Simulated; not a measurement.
# BClH4OSi: one molecule under many settings

How do the results and run time of BClH4OSi respond when the settings are drawn wide?

Method: the settings change from run to run; program: unnamed code, Gaussian basis.

### 1 The geometry

The geometry comes from an earlier relaxation with PBE0-D4 in a triple-zeta def2 set; it is a stationary point, not always the lowest conformer.

SMILES `OB([SiH3])Cl`, 8 atoms, charge 0, spin multiplicity 1.

Atoms are counted from 1 here; the program's logs count them from 0.

Bond lengths: O1–B2 1.343 Å, O1–H5 0.965 Å, B2–Si3 2.023 Å, B2–Cl4 1.779 Å, Si3–H6 1.486 Å, Si3–H7 1.488 Å, Si3–H8 1.488 Å. Angles: B2–O1–H5 113.9°, O1–B2–Si3 121.8°, O1–B2–Cl4 119.2°, Si3–B2–Cl4 119.0°, B2–Si3–H6 112.1°, B2–Si3–H7 109.2°, B2–Si3–H8 109.2°, H6–Si3–H7 109.1°, H6–Si3–H8 109.1°, H7–Si3–H8 108.1°.

### 2 SPW92/pcseg-2

This run has unrestricted orbitals.

File in.yaml:

```yaml
crystal:
  periodic: [false, false, false]
  atoms:
    - {symbol: O, position_ang: [-0.463387, 1.550875, -0.887962]}
    - {symbol: B, position_ang: [-0.138061, 0.255272, -0.750147]}
    - {symbol: Si, position_ang: [0.266281, -0.556197, 1.058368]}
    - {symbol: Cl, position_ang: [-0.059070, -0.776790, -2.196423]}
    - {symbol: H, position_ang: [-0.632477, 1.816924, -1.799569]}
    - {symbol: H, position_ang: [0.148712, 0.439360, 2.155935]}
    - {symbol: H, position_ang: [1.647883, -1.109108, 1.049146]}
    - {symbol: H, position_ang: [-0.677883, -1.677437, 1.314953]}
basis:
  gaussian: {orbitals: pcseg-2}
magnetization: {spin_polarized: true, initial_magnetization: 0}
hamiltonian: {xc: {name: SPW92}}
```

Command:

```sh
$ dft run in.yaml --threads 2 --pin off --events-out ev --progress --plain --max-ram 4352MiB
```

The log of the run:

```text
Functional definition: SPW92
  name "SPW92"
  cite "Dirac, Proc. Camb. Phil. Soc. 26, 376 (1930) doi:10.1017/S0305004100016108"
  cite "Slater, Phys. Rev. 81, 385 (1951) doi:10.1103/PhysRev.81.385"
  cite "Perdew & Wang, Phys. Rev. B 45, 13244 (1992) doi:10.1103/PhysRevB.45.13244"
  exchange = slater_x
  correlation = pw_c
1068 factors; their error is unknown
mean field evaluation 1: about -23090.8732 eV, gradient 4.4e1 eV
mean field evaluation 2: about -23056.9716 eV, gradient 9.8e1 eV
mean field evaluation 4: about -23097.9674 eV, gradient 8.2e0 eV
mean field evaluation 8: about -23098.3076 eV, gradient 1.4e-1 eV
mean field evaluation 16: about -23098.2630 eV, gradient 2.1e-4 eV
mean field -23098.26304493 eV, -848.8455103361 hartree, gradient 1.7e-5 eV, S^2 0.000000; 0 other end points of the search recorded, 0 dependent functions left out
reference -23098.26309291 eV, -848.8455120993 hartree; 24, 24 occupied and 160, 160 virtual orbitals, 1068 factors
Total energy: -23098.26309291 eV, -848.8455120993 hartree
```

It took 1.9 s on 2 threads of Arm Neoverse V2, shared host.

⟨S²⟩ 0.000.

### 3 SVWN5/aug-pcseg-2

Set apart from the defaults: coordinates scaled by 1.25.

File in.yaml:

```yaml
crystal:
  periodic: [false, false, false]
  atoms:
    - {symbol: O, position_ang: [-0.579233, 1.938593, -1.109953]}
    - {symbol: B, position_ang: [-0.172577, 0.319090, -0.937684]}
    - {symbol: Si, position_ang: [0.332852, -0.695247, 1.322960]}
    - {symbol: Cl, position_ang: [-0.073838, -0.970987, -2.745529]}
    - {symbol: H, position_ang: [-0.790596, 2.271155, -2.249461]}
    - {symbol: H, position_ang: [0.185890, 0.549200, 2.694919]}
    - {symbol: H, position_ang: [2.059854, -1.386386, 1.311433]}
    - {symbol: H, position_ang: [-0.847354, -2.096796, 1.643691]}
basis:
  gaussian: {orbitals: aug-pcseg-2}
hamiltonian: {xc: {name: SVWN5}}
```

Launched as before.

The log of the run:

```text
Functional definition: SVWN5
  name "SVWN5"
  cite "Dirac, Proc. Camb. Phil. Soc. 26, 376 (1930) doi:10.1017/S0305004100016108"
  cite "Slater, Phys. Rev. 81, 385 (1951) doi:10.1103/PhysRev.81.385"
  cite "Vosko, Wilk & Nusair, Can. J. Phys. 58, 1200 (1980) doi:10.1139/p80-159"
  exchange = slater_x
  correlation = vwn5_c
1292 factors; their error is unknown
mean field evaluation 1: about -23086.1233 eV, gradient 5.7e1 eV
mean field evaluation 2: about -22982.4265 eV, gradient 1.8e2 eV
mean field evaluation 4: about -23091.2026 eV, gradient 1.7e1 eV
mean field evaluation 8: about -23092.0666 eV, gradient 5.3e-1 eV
mean field evaluation 16: about -23092.0323 eV, gradient 6.0e-4 eV
mean field -23092.03228366 eV, -848.6165340830 hartree, gradient 1.8e-5 eV, S^2 0.000000; 0 other end points of the search recorded, 0 dependent functions left out
reference -23092.03236314 eV, -848.6165370035 hartree; 24, 24 occupied and 260, 260 virtual orbitals, 1292 factors
Total energy: -23092.03236314 eV, -848.6165370035 hartree
```

Wall time 3.1 s (2 threads of Arm Neoverse V2, shared host).

### 4 B97M-V/ANO-RCC-VTZP

This run has atoms shaken by 0.15 Å.

File in.yaml:

```yaml
crystal:
  periodic: [false, false, false]
  atoms:
    - {symbol: O, position_ang: [-0.568359, 1.484157, -0.955629]}
    - {symbol: B, position_ang: [-0.068111, 0.045677, -0.737215]}
    - {symbol: Si, position_ang: [0.115774, -0.487781, 1.159386]}
    - {symbol: Cl, position_ang: [0.154478, -0.777569, -2.145408]}
    - {symbol: H, position_ang: [-0.709868, 1.887091, -2.061065]}
    - {symbol: H, position_ang: [0.116616, 0.588517, 2.317439]}
    - {symbol: H, position_ang: [1.678472, -1.172282, 1.308729]}
    - {symbol: H, position_ang: [-0.683153, -1.649504, 1.583070]}
basis:
  gaussian: {orbitals: ANO-RCC-VTZP}
hamiltonian: {xc: {name: B97M-V}}
```

The command is unchanged.

The log of the run, cut to the lines that bear on the results:

```text
Functional definition: B97M-V
  name "B97M-V"
  cite "Mardirossian & Head-Gordon, J. Chem. Phys. 142, 074111 (2015) doi:10.1063/1.4907719"
  cite "Becke, J. Chem. Phys. 107, 8554 (1997) doi:10.1063/1.475007"
  cite "Vydrov & Van Voorhis, J. Chem. Phys. 133, 244103 (2010) doi:10.1063/1.3521275"
  # Of w^i u^j: cxij and so on, Table III.
[...]
  gx(w, u) = cx00 + cx01*u + cx02*u^2 + (cx10 + cx11*u)*w
  gss(w, u) = css00 + css02*u^2 + css10*w + (css32*w^3 + css42*w^4)*u^2
  gos(w, u) = cos00 + cos01*u + cos03*u^3 + cos10*w + cos32*w^3*u^2
[...]
      + integral(e_c_pw_mod_opposite_spin*gos(b97_w_opposite, b97_u_opposite)) + vv10(b, c)
1390 factors; their error is unknown
[...]
mean field -23241.96362555 eV, -854.1264092700 hartree, gradient 2.8e-5 eV, S^2 0.000000; 0 other end points of the search recorded, 0 dependent functions left out
reference -23241.96371323 eV, -854.1264124924 hartree; 24, 24 occupied and 160, 160 virtual orbitals, 1390 factors
Total energy: -23241.96371323 eV, -854.1264124924 hartree
Relativity: scalar
```

Wall time 18 s (2 threads of Arm Neoverse V2, shared host).

### 5 PBE0/def2-TZVPD

Options: charge +1, multiplicity 2, atoms shaken by 0.08 Å, D3(BJ) dispersion, the search for lower states set to full.

File in.yaml:

```yaml
crystal:
  periodic: [false, false, false]
  atoms:
    - {symbol: O, position_ang: [-0.641562, 1.688186, -1.014198]}
    - {symbol: B, position_ang: [-0.049400, 0.189183, -0.717393]}
    - {symbol: Si, position_ang: [0.075398, -0.391518, 1.106823]}
    - {symbol: Cl, position_ang: [-0.015360, -0.810851, -2.274343]}
    - {symbol: H, position_ang: [-0.608667, 1.757968, -1.734645]}
    - {symbol: H, position_ang: [0.147610, 0.642918, 2.163057]}
    - {symbol: H, position_ang: [1.678505, -1.147684, 1.241491]}
    - {symbol: H, position_ang: [-0.615615, -1.750165, 1.264424]}
basis:
  gaussian: {orbitals: def2-TZVPD}
total_charge: 1
magnetization: {spin_polarized: true, initial_magnetization: 1}
hamiltonian: {xc: {name: PBE0}, dispersion: d3bj}
scf: {lower_state_search: full}
```

Same command.

The log of the run, cut to the lines that bear on the results:

```text
Functional definition: PBE0
  name "PBE0"
  cite "Adamo & Barone, J. Chem. Phys. 110, 6158 (1999) doi:10.1063/1.478522"
  cite "Perdew, Burke & Ernzerhof, Phys. Rev. Lett. 77, 3865 (1996) doi:10.1103/PhysRevLett.77.3865"
  parent pbe
[...]
1157 factors; their error is unknown
[...]
mean field -23166.49454013 eV, -851.3529715359 hartree, gradient 6.0e-6 eV, S^2 0.769822; 16 other end points of the search recorded, 0 dependent functions left out
reference -23166.49458626 eV, -851.3529732311 hartree; 24, 23 occupied and 178, 179 virtual orbitals, 1157 factors
Total energy: -23166.64409427 eV, -851.3584675489 hartree
```

Run time: 89 s. Hardware: 2 threads of Arm Neoverse V2, shared host; peak memory 0.94 GiB.

⟨S²⟩ 0.770.

### 6 B3LYP5/6-31G*

Set apart from the defaults: high accuracy.

File in.yaml:

```yaml
crystal:
  periodic: [false, false, false]
  atoms:
    - {symbol: O, position_ang: [-0.463387, 1.550875, -0.887962]}
    - {symbol: B, position_ang: [-0.138061, 0.255272, -0.750147]}
    - {symbol: Si, position_ang: [0.266281, -0.556197, 1.058368]}
    - {symbol: Cl, position_ang: [-0.059070, -0.776790, -2.196423]}
    - {symbol: H, position_ang: [-0.632477, 1.816924, -1.799569]}
    - {symbol: H, position_ang: [0.148712, 0.439360, 2.155935]}
    - {symbol: H, position_ang: [1.647883, -1.109108, 1.049146]}
    - {symbol: H, position_ang: [-0.677883, -1.677437, 1.314953]}
basis:
  gaussian: {orbitals: "6-31G*"}
hamiltonian: {xc: {name: B3LYP5}}
accuracy: high
```

Same command.

The log of the run, cut to the lines that bear on the results:

```text
Functional definition: B3LYP5
  name "B3LYP5"
  cite "Stephens, Devlin, Chabalowski & Frisch, J. Phys. Chem. 98, 11623 (1994) doi:10.1021/j100096a001"
  cite "Becke, Phys. Rev. A 38, 3098 (1988) doi:10.1103/PhysRevA.38.3098"
  cite "Lee, Yang & Parr, Phys. Rev. B 37, 785 (1988) doi:10.1103/PhysRevB.37.785"
  cite "Vosko, Wilk & Nusair, Can. J. Phys. 58, 1200 (1980) doi:10.1139/p80-159"
[...]
1635 factors; integrals over basis functions are off by at most 4.1e-9 eV
[...]
mean field -23185.98025734 eV, -852.0690584353 hartree, gradient 2.2e-8 eV, S^2 0.000000; 0 other end points of the search recorded, 0 dependent functions left out
reference -23185.98029806 eV, -852.0690599317 hartree; 24, 24 occupied and 52, 52 virtual orbitals, 1635 factors
Total energy: -23185.98029806 eV, -852.0690599317 hartree
```

Wall time 3.9 s (2 threads of Arm Neoverse V2, shared host).

### 7 LC-wPBE/def2-TZVP

Options: multiplicity 3.

in.yaml, as its differences from that of step 6:

```diff
@@ -12,4 +12,4 @@
 basis:
-  gaussian: {orbitals: "6-31G*"}
-hamiltonian: {xc: {name: B3LYP5}}
-accuracy: high
+  gaussian: {orbitals: def2-TZVP}
+magnetization: {spin_polarized: true, initial_magnetization: 2}
+hamiltonian: {xc: {name: LC-wPBE}}
```

Same command.

The log of the run, cut to the lines that bear on the results:

```text
Functional definition: LC-wPBE
  name "LC-wPBE"
  cite "Vydrov & Scuseria, J. Chem. Phys. 125, 234109 (2006) doi:10.1063/1.2409292"
  cite "Heyd & Scuseria, J. Chem. Phys. 120, 7274 (2004) doi:10.1063/1.1668634"
  cite "Ernzerhof & Perdew, J. Chem. Phys. 109, 3313 (1998) doi:10.1063/1.476928"
  cite "Perdew, Burke & Ernzerhof, Phys. Rev. Lett. 77, 3865 (1996) doi:10.1103/PhysRevLett.77.3865"
  parent pbe
[...]
1004 factors; their error is unknown
345 factors; integrals over basis functions are off by at most 2.2e-5 eV
[...]
mean field -23180.06571552 eV, -851.8517030324 hartree, gradient 4.8e-5 eV, S^2 2.007174; 0 other end points of the search recorded, 0 dependent functions left out
reference -23180.06571553 eV, -851.8517030327 hartree; 25, 23 occupied and 135, 137 virtual orbitals, 1004 factors
Total energy: -23180.06571553 eV, -851.8517030327 hartree
```

Run time: 5.5 s. Hardware: 2 threads of Arm Neoverse V2, shared host.

⟨S²⟩ 2.007.

### 8 PBE/def2-TZVPP

Set apart from the defaults: atoms shaken by 0.15 Å, a point charge of 0.50 e beside it, D4 dispersion, the search for lower states set to full.

File in.yaml:

```yaml
crystal:
  periodic: [false, false, false]
  atoms:
    - {symbol: O, position_ang: [-0.446775, 1.522631, -0.744885]}
    - {symbol: B, position_ang: [-0.175519, 0.257730, -0.712255]}
    - {symbol: Si, position_ang: [0.468490, -0.506545, 1.066828]}
    - {symbol: Cl, position_ang: [-0.124005, -0.847528, -2.130311]}
    - {symbol: H, position_ang: [-0.661977, 1.886413, -1.829920]}
    - {symbol: H, position_ang: [0.357817, 0.260406, 2.113300]}
    - {symbol: H, position_ang: [1.883738, -1.113469, 1.051268]}
    - {symbol: H, position_ang: [-0.699655, -1.536815, 1.577806]}
basis:
  gaussian: {orbitals: def2-TZVPP, point_charges: [{charge: 0.50, position_ang: [5.277, -0.318, 0.811]}]}
hamiltonian: {xc: {name: PBE}, dispersion: d4}
scf: {lower_state_search: full}
output: {forces: true}
```

The command is unchanged.

The log of the run, cut to the lines that bear on the results:

```text
Functional definition: PBE
  name "PBE"
  cite "Perdew, Burke & Ernzerhof, Phys. Rev. Lett. 77, 3865 (1996) doi:10.1103/PhysRevLett.77.3865"
  parent pbe
[...]
1138 factors; their error is unknown
[...]
mean field -23178.80987998 eV, -851.8055519275 hartree, gradient 4.9e-5 eV, S^2 0.000000; 0 other end points of the search recorded, 0 dependent functions left out
[...]
reference -23178.80992156 eV, -851.8055534558 hartree; 24, 24 occupied and 178, 178 virtual orbitals, 1138 factors
Total energy: -23178.97515098 eV, -851.8116255248 hartree
Atom 0 at    -0.446775     1.522631    -0.744885 Å, force    -1.462008     3.862501    -4.642144 eV/Å
Atom 1 at    -0.175519     0.257730    -0.712255 Å, force     1.278853    -2.729845     0.330614 eV/Å
Atom 2 at     0.468490    -0.506545     1.066828 Å, force    -1.084668    -4.179204    -2.880293 eV/Å
Atom 3 at    -0.124005    -0.847528    -2.130311 Å, force    -0.154134     0.349371     0.119151 eV/Å
Atom 4 at    -0.661977     1.886413    -1.829920 Å, force     0.677445    -1.377708     4.173239 eV/Å
Atom 5 at     0.357817     0.260406     2.113300 Å, force    -0.006137     3.449176     3.826499 eV/Å
Atom 6 at     1.883738    -1.113469     1.051268 Å, force    -0.609789     0.094782    -0.125590 eV/Å
Atom 7 at    -0.699655    -1.536815     1.577806 Å, force     1.386825     0.545903    -0.808140 eV/Å
Dipole moment:    -0.193406     0.356246    -0.323528 e Å
```

It took 3.1 s on 2 threads of Arm Neoverse V2, shared host.

Largest force 6.213 eV/Å, dipole 2.49 D.

### 9 B97/6-31G*

Set apart from the defaults: multiplicity 3.

File in.yaml:

```yaml
crystal:
  periodic: [false, false, false]
  atoms:
    - {symbol: O, position_ang: [-0.463387, 1.550875, -0.887962]}
    - {symbol: B, position_ang: [-0.138061, 0.255272, -0.750147]}
    - {symbol: Si, position_ang: [0.266281, -0.556197, 1.058368]}
    - {symbol: Cl, position_ang: [-0.059070, -0.776790, -2.196423]}
    - {symbol: H, position_ang: [-0.632477, 1.816924, -1.799569]}
    - {symbol: H, position_ang: [0.148712, 0.439360, 2.155935]}
    - {symbol: H, position_ang: [1.647883, -1.109108, 1.049146]}
    - {symbol: H, position_ang: [-0.677883, -1.677437, 1.314953]}
basis:
  gaussian: {orbitals: "6-31G*"}
magnetization: {spin_polarized: true, initial_magnetization: 2}
hamiltonian: {xc: {name: B97}}
```

The command is unchanged.

The log of the run, cut to the lines that bear on the results:

```text
Functional definition: B97
  name "B97"
  cite "Becke, J. Chem. Phys. 107, 8554 (1997) doi:10.1063/1.475007"
[...]
      + integral(e_c_pw_opposite_spin*poly(b97_u_opposite, cos0, cos1, cos2))
725 factors; integrals over basis functions are off by at most 9.5e-4 eV
[...]
mean field -23181.04448104 eV, -851.8876720021 hartree, gradient 2.4e-5 eV, S^2 2.003809; 2 other end points of the search recorded, 0 dependent functions left out
reference -23181.04450678 eV, -851.8876729480 hartree; 25, 23 occupied and 51, 53 virtual orbitals, 725 factors
Total energy: -23181.04450678 eV, -851.8876729480 hartree
```

Wall time 7.5 s (2 threads of Arm Neoverse V2, shared host).

⟨S²⟩ 2.004.

### 10 B97M-V/cc-pVTZ

Options: multiplicity 3, coordinates scaled by 1.25, the search for lower states set to light.

File in.yaml:

```yaml
crystal:
  periodic: [false, false, false]
  atoms:
    - {symbol: O, position_ang: [-0.579233, 1.938593, -1.109953]}
    - {symbol: B, position_ang: [-0.172577, 0.319090, -0.937684]}
    - {symbol: Si, position_ang: [0.332852, -0.695247, 1.322960]}
    - {symbol: Cl, position_ang: [-0.073838, -0.970987, -2.745529]}
    - {symbol: H, position_ang: [-0.790596, 2.271155, -2.249461]}
    - {symbol: H, position_ang: [0.185890, 0.549200, 2.694919]}
    - {symbol: H, position_ang: [2.059854, -1.386386, 1.311433]}
    - {symbol: H, position_ang: [-0.847354, -2.096796, 1.643691]}
basis:
  gaussian: {orbitals: cc-pVTZ}
magnetization: {spin_polarized: true, initial_magnetization: 2}
hamiltonian: {xc: {name: B97M-V}}
scf: {lower_state_search: light}
```

Same command.

The log of the run, cut to the lines that bear on the results:

```text
Functional definition: B97M-V
  name "B97M-V"
  cite "Mardirossian & Head-Gordon, J. Chem. Phys. 142, 074111 (2015) doi:10.1063/1.4907719"
  cite "Becke, J. Chem. Phys. 107, 8554 (1997) doi:10.1063/1.475007"
  cite "Vydrov & Van Voorhis, J. Chem. Phys. 133, 244103 (2010) doi:10.1063/1.3521275"
  # Of w^i u^j: cxij and so on, Table III.
[...]
  gx(w, u) = cx00 + cx01*u + cx02*u^2 + (cx10 + cx11*u)*w
  gss(w, u) = css00 + css02*u^2 + css10*w + (css32*w^3 + css42*w^4)*u^2
  gos(w, u) = cos00 + cos01*u + cos03*u^3 + cos10*w + cos32*w^3*u^2
[...]
      + integral(e_c_pw_mod_opposite_spin*gos(b97_w_opposite, b97_u_opposite)) + vv10(b, c)
1167 factors; their error is unknown
[...]
mean field -23176.81063516 eV, -851.7320810356 hartree, gradient 7.1e-6 eV, S^2 2.013849; 10 other end points of the search recorded, 0 dependent functions left out
reference -23176.81070193 eV, -851.7320834894 hartree; 25, 23 occupied and 159, 161 virtual orbitals, 1167 factors
Total energy: -23176.81070193 eV, -851.7320834894 hartree
```

Wall time 96 s (2 threads of Arm Neoverse V2, shared host); peak memory 0.65 GiB.

⟨S²⟩ 2.014.

### 11 All runs side by side

```
              level  charge  multiplicity              geometry  functions  energy (eV)   time
      SPW92/pcseg-2       0             1               relaxed        184   -23098.263  1.9 s
  SVWN5/aug-pcseg-2       0             1                scaled        284   -23092.032  3.1 s
B97M-V/ANO-RCC-VTZP       0             1                shaken        184   -23241.964   18 s
    PBE0/def2-TZVPD       1             2                shaken        202   -23166.644   89 s
      B3LYP5/6-31G*       0             1               relaxed         76   -23185.980  3.9 s
  LC-wPBE/def2-TZVP       0             3               relaxed        160   -23180.066  5.5 s
     PBE/def2-TZVPP       0             1  shaken, point charge        202   -23178.975  3.1 s
         B97/6-31G*       0             3               relaxed         76   -23181.045  7.5 s
     B97M-V/cc-pVTZ       0             3                scaled        184   -23176.811   96 s
```

### 12 What came out

| quantity | value |
| --- | --- |
| runs | 9 |
| quickest | SPW92/pcseg-2, 1.9 s |
| slowest | B97M-V/cc-pVTZ, 96 s |
| spread of total energies, same state and geometry | 87.7 eV |

What this shows: Run time spans a factor of 49, from SPW92/pcseg-2 to B97M-V/cc-pVTZ. The jobs differ in tasks and options as well as level. 
